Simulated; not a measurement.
# CH₅AlSSi: one molecule under many settings, part 2 of 2

Gaussian basis; the settings change from run to run. Earlier steps stand in the parts before.

## (9) B3LYP/def2-mTZVP

Options: charge +1, multiplicity 2, a point charge of 0.50 e beside it, D4 dispersion, the search for lower states set to off.

Contents of in.yaml:

```yaml
crystal:
  periodic: [false, false, false]
  atoms:
    - {symbol: Si, position_ang: [-0.657945, 1.069408, -1.145185]}
    - {symbol: Al, position_ang: [0.253189, -0.951021, -0.113414]}
    - {symbol: C, position_ang: [0.472182, -0.914272, 1.833590]}
    - {symbol: S, position_ang: [1.993283, -0.441360, 1.469275]}
    - {symbol: H, position_ang: [0.027918, 1.406423, -2.426280]}
    - {symbol: H, position_ang: [-2.111158, 0.932916, -1.457656]}
    - {symbol: H, position_ang: [-0.511785, 2.246742, -0.240448]}
    - {symbol: H, position_ang: [0.456975, -2.360461, -0.808396]}
    - {symbol: H, position_ang: [0.165842, -1.034676, 2.871512]}
basis:
  gaussian: {orbitals: def2-mTZVP, point_charges: [{charge: 0.50, position_ang: [6.808, -0.205, 0.452]}]}
total_charge: 1
magnetization: {spin_polarized: true, initial_magnetization: 1}
hamiltonian: {xc: {name: B3LYP}, dispersion: d4}
scf: {lower_state_search: off}
```

On the command line:

```sh
$ dft run in.yaml --threads 2 --pin off --events-out ev --progress --plain --max-ram 4352MiB
```

Output:

```text
Functional definition: B3LYP
  name "B3LYP"
  cite "Stephens, Devlin, Chabalowski & Frisch, J. Phys. Chem. 98, 11623 (1994) doi:10.1021/j100096a001"
  cite "Becke, Phys. Rev. A 38, 3098 (1988) doi:10.1103/PhysRevA.38.3098"
  cite "Lee, Yang & Parr, Phys. Rev. B 37, 785 (1988) doi:10.1103/PhysRevB.37.785"
  cite "Vosko, Wilk & Nusair, Can. J. Phys. 58, 1200 (1980) doi:10.1139/p80-159"
  parameter a0 = 0.2
  parameter ax = 0.72
  parameter ac = 0.81
  exchange = (1 - a0 - ax)*slater_x + ax*b88_x + a0*exact_x
  correlation = (1 - ac)*vwn_rpa_c + ac*lyp_c
these checks for a lower state are left out or cut short: stability, starts, cluster_reference, orbital_swaps, neighbouring_geometries, increment
924 factors; integrals over basis functions are off by at most 1.2e-3 eV
mean field evaluation 1: about -26408.8346 eV, gradient 4.6e1 eV
mean field evaluation 2: about -26381.8015 eV, gradient 6.9e1 eV
mean field evaluation 4: about -26418.6097 eV, gradient 7.2e0 eV
mean field evaluation 8: about -26419.0684 eV, gradient 8.0e-1 eV
mean field evaluation 16: about -26419.1405 eV, gradient 4.6e-1 eV
mean field -26419.15107870 eV, -970.8858945983 hartree, gradient 2.6e-6 eV, S^2 0.758712; 0 other end points of the search recorded, 0 dependent functions left out
reference -26419.15138173 eV, -970.8859057345 hartree; 27, 26 occupied and 73, 74 virtual orbitals, 924 factors
Total energy: -26419.46138398 eV, -970.8972981071 hartree
Checks for a lower state left out: stability, starts, cluster_reference, orbital_swaps, neighbouring_geometries, increment
```

It took 2.7 s on 2 threads of AMD EPYC 7B13, shared host; peak memory 0.26 GiB.

⟨S²⟩ 0.759.

## (10) B3LYP5/pcseg-2

Set apart from the defaults: atoms shaken by 0.03 Å.

Contents of in.yaml:

```yaml
crystal:
  periodic: [false, false, false]
  atoms:
    - {symbol: Si, position_ang: [-0.657551, 1.084028, -1.177264]}
    - {symbol: Al, position_ang: [0.212192, -0.981981, -0.125518]}
    - {symbol: C, position_ang: [0.492162, -0.932456, 1.805130]}
    - {symbol: S, position_ang: [1.954296, -0.461993, 1.439186]}
    - {symbol: H, position_ang: [-0.026165, 1.415506, -2.397014]}
    - {symbol: H, position_ang: [-2.094294, 0.946507, -1.450679]}
    - {symbol: H, position_ang: [-0.543246, 2.286230, -0.272919]}
    - {symbol: H, position_ang: [0.461190, -2.396297, -0.764896]}
    - {symbol: H, position_ang: [0.195195, -1.050491, 2.872845]}
basis:
  gaussian: {orbitals: pcseg-2}
hamiltonian: {xc: {name: B3LYP5}}
output: {forces: true}
```

Same command.

Output:

```text
Functional definition: B3LYP5
  name "B3LYP5"
  cite "Stephens, Devlin, Chabalowski & Frisch, J. Phys. Chem. 98, 11623 (1994) doi:10.1021/j100096a001"
  cite "Becke, Phys. Rev. A 38, 3098 (1988) doi:10.1103/PhysRevA.38.3098"
  cite "Lee, Yang & Parr, Phys. Rev. B 37, 785 (1988) doi:10.1103/PhysRevB.37.785"
  cite "Vosko, Wilk & Nusair, Can. J. Phys. 58, 1200 (1980) doi:10.1139/p80-159"
  parameter a0 = 0.2
  parameter ax = 0.72
  parameter ac = 0.81
  exchange = (1 - a0 - ax)*slater_x + ax*b88_x + a0*exact_x
  correlation = (1 - ac)*vwn5_c + ac*lyp_c
1244 factors; their error is unknown
mean field evaluation 1: about -26417.2744 eV, gradient 5.6e1 eV
mean field evaluation 2: about -26401.8949 eV, gradient 8.7e1 eV
mean field evaluation 4: about -26424.9923 eV, gradient 5.0e0 eV
mean field evaluation 8: about -26425.0625 eV, gradient 7.6e-2 eV
mean field evaluation 16: about -26425.1459 eV, gradient 5.6e-5 eV
mean field -26425.14590149 eV, -971.1062002726 hartree, gradient 5.6e-5 eV, S^2 0.000000; 0 other end points of the search recorded, 0 dependent functions left out
the calculation of the forces begins
reference -26425.14622528 eV, -971.1062121717 hartree; 27, 27 occupied and 175, 175 virtual orbitals, 1244 factors
Total energy: -26425.14622528 eV, -971.1062121717 hartree
Atom 0 at    -0.657551     1.084028    -1.177264 Å, force    -0.432187    -0.173552     1.576291 eV/Å
Atom 1 at     0.212192    -0.981981    -0.125518 Å, force    -0.125014     0.177095    -0.222211 eV/Å
Atom 2 at     0.492162    -0.932456     1.805130 Å, force    -2.384281    -0.706360     1.629771 eV/Å
Atom 3 at     1.954296    -0.461993     1.439186 Å, force     2.511002     0.757699    -0.463444 eV/Å
Atom 4 at    -0.026165     1.415506    -2.397014 Å, force     0.692892     0.318316    -1.298403 eV/Å
Atom 5 at    -2.094294     0.946507    -1.450679 Å, force    -0.361373    -0.049136    -0.123805 eV/Å
Atom 6 at    -0.543246     2.286230    -0.272919 Å, force     0.063749    -0.309244    -0.146076 eV/Å
Atom 7 at     0.461190    -2.396297    -0.764896 Å, force    -0.050953    -0.041329    -0.122905 eV/Å
Atom 8 at     0.195195    -1.050491     2.872845 Å, force     0.086166     0.026510    -0.829219 eV/Å
Dipole moment:     0.030043    -0.097265     0.332188 e Å
```

Wall time 4.4 s (2 threads of AMD EPYC 7B13, shared host); peak memory 0.49 GiB.

Largest force 2.973 eV/Å, dipole 1.67 D.

## (11) The runs in one table

| level | charge | multiplicity | geometry | functions | energy (eV) | time |
| --- | --- | --- | --- | --- | --- | --- |
| B3LYP5/def2-mTZVPP | 1 | 2 | relaxed | 120 | -26415.144 | 10 s |
| RPA/def2-TZVP | 0 | 1 | relaxed | 172 | -26407.107 | 3.9 s |
| wB97/def2-TZVPP | 1 | 2 | scaled | 227 | -26410.719 | 52 s |
| rPW86-PBE/x2c-TZVPPall | 0 | 3 | relaxed | 227 | -26514.012 | 2.5 min |
| CAM-B3LYP/6-31++G** | 0 | 1 | relaxed | 118 | -26425.758 | 2.4 s |
| rPW86-PBE/def2-mTZVP | 0 | 1 | shaken | 100 | -26454.114 | 9 s |
| r2SCANh/aug-cc-pVDZ | 1 | 2 | relaxed | 149 | -26415.190 | 35 s |
| B3LYP/def2-mTZVP | 1 | 2 | relaxed, point charge | 100 | -26419.461 | 2.7 s |
| B3LYP5/pcseg-2 | 0 | 1 | shaken | 202 | -26425.146 | 4.4 s |

## (12) Summary of results

The summary covers parts 1 to 2.

| quantity | value |
| --- | --- |
| runs | 9 |
| quickest | CAM-B3LYP/6-31++G**, 2.4 s |
| slowest | rPW86-PBE/x2c-TZVPPall, 2.5 min |
| spread of total energies, same state and geometry | 18.7 eV |

What this shows: rPW86-PBE/x2c-TZVPPall took 62 times as long as CAM-B3LYP/6-31++G**. The jobs differ in tasks and options as well as level. The totals spread over 19 eV; they can't be compared across methods or bases. At the PBE0-D4/def2-TZVP geometry and in the same state, runs without warnings or point charges leave forces up to 0.43 eV/Å (CAM-B3LYP/6-31++G**), against 3.0 eV/Å where the atoms were moved.
